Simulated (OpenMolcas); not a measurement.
# Ag³⁺ among point charges: CASSCF and CASPT2 levels and susceptibility, part 2 of 2

Aim: the splitting of the states of Ag³⁺ in the field of 5 point charges, its lowest levels with spin-orbit coupling and its magnetic susceptibility.

OpenMolcas 26.06; ANO-RCC-VDZP, DKH2, active space 8 electrons in 5 orbitals (4d), orbitals: per spin and parity. Surroundings: 5 point charges of -1 e arranged as a square pyramid (C4v), 2.2 Å from the ion, with the axial distance 2.420 Å. Earlier steps stand in the parts before.

### Step 6. CASPT2: IPEA 0.25, imaginary shift 0.1 (closed shells correlated: 4s 4p)

File a.inp:

```
>>> COPY JOB001 $Project.JobIph
&CASPT2
Multistate=10 1 2 3 4 5 6 7 8 9 10
NoMult
Frozen=14
IPEA=0.25
Imaginary=0.1
MaxIter=60
WThr=0.0 0.3 0.05
PrWF=0.5
NoMix
>>> COPY JOB002 $Project.JobIph
&CASPT2
Multistate=15 1 2 3 4 5 6 7 8 9 10 11 12 13 14 15
NoMult
Frozen=14
IPEA=0.25
Imaginary=0.1
MaxIter=60
WThr=0.0 0.3 0.05
PrWF=0.5
NoMix
```

On the command line:

```console
$ OMP_NUM_THREADS=1 MOLCAS_MEM=1689 MOLCAS_PROJECT=a pymolcas a.inp > a.log
```

Log:

```text
Orbital specifications:
      -----------------------

      Symmetry species                           1
                                                 a
      Frozen orbitals                           14
      Inactive orbitals                          4
      Active orbitals                            5
      Secondary orbitals                        20
      Deleted orbitals                           0
      Number of basis functions                 43
Type of calculation                        SS-CASPT2
      Fock operator                              state-specific
      IPEA shift                                 0.25
      Real shift                                 0.00
      Imaginary shift                            0.10
      The input orbitals will be transformed to quasi-canonical
Reference energy:       -5313.2142981881
      E2 (Non-variational):      -0.2858670521
      Shift correction:          -0.0000965211
      E2 (Variational):          -0.2859635732
      Total energy:           -5313.5002617612
      Residual norm:              0.0000002603
      Reference weight:           0.95173
      Contributions to the CASPT2 correlation energy
      Active & Virtual Only:         -0.1365834938
      One Inactive Excited:          -0.1117688048
      Two Inactive Excited:          -0.0375147536
Reference energy:       -5313.2111163232
      E2 (Non-variational):      -0.2873228435
      Shift correction:          -0.0000989644
      E2 (Variational):          -0.2874218079
      Total energy:           -5313.4985381311
      Residual norm:              0.0000003823
      Reference weight:           0.95113
      Contributions to the CASPT2 correlation energy
      Active & Virtual Only:         -0.1374746487
      One Inactive Excited:          -0.1122245376
      Two Inactive Excited:          -0.0376236572
::    CASPT2 Root  1     Total energy:  -5313.50026176
::    CASPT2 Root  2     Total energy:  -5313.49853813
::    CASPT2 Root  3     Total energy:  -5313.49853813
::    CASPT2 Root  4     Total energy:  -5313.48929096
::    CASPT2 Root  5     Total energy:  -5313.49000501
::    CASPT2 Root  6     Total energy:  -5313.48751744
::    CASPT2 Root  7     Total energy:  -5313.48751744
::    CASPT2 Root  8     Total energy:  -5313.44023575
::    CASPT2 Root  9     Total energy:  -5313.42185269
::    CASPT2 Root 10     Total energy:  -5313.42185269
Orbital specifications:
      -----------------------

      Symmetry species                           1
                                                 a
      Frozen orbitals                           14
      Inactive orbitals                          4
      Active orbitals                            5
      Secondary orbitals                        20
      Deleted orbitals                           0
      Number of basis functions                 43
Type of calculation                        SS-CASPT2
      Fock operator                              state-specific
      IPEA shift                                 0.25
      Real shift                                 0.00
      Imaginary shift                            0.10
      The input orbitals will be transformed to quasi-canonical
Reference energy:       -5313.1550641993
      E2 (Non-variational):      -0.2963682781
      Shift correction:          -0.0001072297
      E2 (Variational):          -0.2964755078
      Total energy:           -5313.4515397071
      Residual norm:              0.0000002455
      Reference weight:           0.94916
      Contributions to the CASPT2 correlation energy
      Active & Virtual Only:         -0.1413786440
      One Inactive Excited:          -0.1122051747
      Two Inactive Excited:          -0.0427844593
Reference energy:       -5313.1475809141
      E2 (Non-variational):      -0.2965003317
      Shift correction:          -0.0001076267
      E2 (Variational):          -0.2966079585
      Total energy:           -5313.4441888726
      Residual norm:              0.0000002572
      Reference weight:           0.94905
      Contributions to the CASPT2 correlation energy
      Active & Virtual Only:         -0.1409798045
      One Inactive Excited:          -0.1124971555
      Two Inactive Excited:          -0.0430233717
::    CASPT2 Root  1     Total energy:  -5313.45153971
::    CASPT2 Root  2     Total energy:  -5313.44418887
::    CASPT2 Root  3     Total energy:  -5313.44520965
::    CASPT2 Root  4     Total energy:  -5313.44520965
::    CASPT2 Root  5     Total energy:  -5313.43658635
::    CASPT2 Root  6     Total energy:  -5313.42565330
::    CASPT2 Root  7     Total energy:  -5313.42179548
::    CASPT2 Root  8     Total energy:  -5313.40991286
::    CASPT2 Root  9     Total energy:  -5313.40991286
::    CASPT2 Root 10     Total energy:  -5313.39802840
::    CASPT2 Root 11     Total energy:  -5313.39640408
::    CASPT2 Root 12     Total energy:  -5313.39267526
::    CASPT2 Root 13     Total energy:  -5313.39267526
::    CASPT2 Root 14     Total energy:  -5313.39192995
::    CASPT2 Root 15     Total energy:  -5313.28822232
```

This run: 2.1 s of run time, 1 thread, shared host.

SS-CASPT2: lowest energy less the reference's lowest, -0.2860 hartree; reference weights 0.945 to 0.952.

Spin-free states:

```
  state  degeneracy  E (cm-1)  free-ion L (%)
triplet           1         0         F (100)
triplet           2       378          F (99)
triplet           1      2251          F (93)
triplet           1      2408         F (100)
triplet           2      2797          F (99)
singlet           1     10693          D (87)
singlet           2     12083          D (96)
singlet           1     12307          D (92)
triplet           1     13174          P (93)
singlet           1     13975          D (97)
singlet           1     16375         G (100)
triplet           2     17209          P (99)
singlet           1     17221          G (88)
singlet           2     19829          G (97)
singlet           1     22438          G (92)
singlet           1     22794          G (97)
singlet           2     23613          G (98)
singlet           1     23776          G (99)
singlet           1     46537          S (99)
```

With spin-orbit coupling:

| E (cm-1) | Degeneracy | 2S+1 | g |
| --- | --- | --- | --- |
| 0 | 1 | 3 |  |
| 57 | 2 | 3 | 0.00 0.00 5.59 |
| 120 | 1 | 3 |  |
| 170 | 1 | 3 |  |
| 1940 | 2 | 3 | 0.00 0.00 0.61 |
| 1940 | 1 | 3 |  |
| 1990 | 1 | 3 |  |
| 4340 | 2 | 3 | 0.00 0.00 5.20 |
| 4620 | 1 | 3 |  |
| 5510 | 1 | 3 |  |
| 5620 | 2 | 3 | 0.00 0.00 0.99 |
| 6170 | 1 | 3 |  |
| 6490 | 1 | 3 |  |
| 6960 | 1 | 3 |  |
| 7540 | 2 | 3 | 0.00 0.00 1.37 |
| 7580 | 1 | 3 |  |
| 13260 | 2 | 3 | 0.00 0.00 2.75 |
| 13620 | 1 | 3 |  |
| 14680 | 1 | 1 |  |
| 15180 | 1 | 1 |  |
| 16850 | 1 | 3 |  |
| 18050 | 2 | 3 | 0.00 0.00 2.83 |
| 19280 | 1 | 1 |  |
| 19950 | 1 | 1 |  |

Powder χT (cm³ K/mol): 0.11 at 2 K, 0.28 at 5 K, 0.56 at 10 K, 1.12 at 20 K, 2.34 at 50 K, 3.03 at 100 K, 3.24 at 150 K, 3.33 at 200 K, 3.38 at 250 K, 3.41 at 300 K.

### Step 7. The methods side by side

A. CASSCF
B. SS-CASPT2, IPEA 0.25, imaginary shift 0.1 (closed shells correlated: 4s 4p)

```
method  ground state  first state of that spin (cm-1)  first gap with spin-orbit (cm-1)  χT at 300 K
     A       triplet                    triplet 698.3                             137.0         3.28
     B       triplet                    triplet 378.3                              56.8         3.41
```

### Step 8. Summary of results

The summary covers parts 1 to 2.

```
                                            quantity                                                                        value
                                              method  SS-CASPT2, IPEA 0.25, imaginary shift 0.1 (closed shells correlated: 4s 4p)
                              spin-free ground state                                          triplet, 1-fold in its orbital part
first state of the same spin within the active space                                                          triplet at 378 cm⁻¹
                                        lowest level                                                                       1-fold
                                          next level                                                                    56.8 cm⁻¹
                                         χT at 300 K                                                               3.41 cm³ K/mol
                           effective moment at 300 K                                                                      5.22 μB
```

Cost by method:

```
                                              method  time of its own steps  time with the reference
                                           A. CASSCF                  4.7 s                    4.7 s
B. SS-CASPT2, IPEA 0.25, imaginary shift 0.1, +4s 4p                  2.1 s                    6.7 s
```

Times are of one thread on a shared host.

In words: The spin-free ground state (triplet) comes to 100 % from free-ion F terms and keeps the highest spin of the shell. χT at 300 K is 3.41, against 1.00 cm³ K/mol for the spin alone, so orbital moment adds to it. The field of point charges can differ much from that of real complexes. This is an electrostatic model: the charges have no orbitals.

Time and hardware: of two timed runs behind this, the shorter took 2.1 s of wall time and the longer 4.7 s, on one thread (processor not recorded).
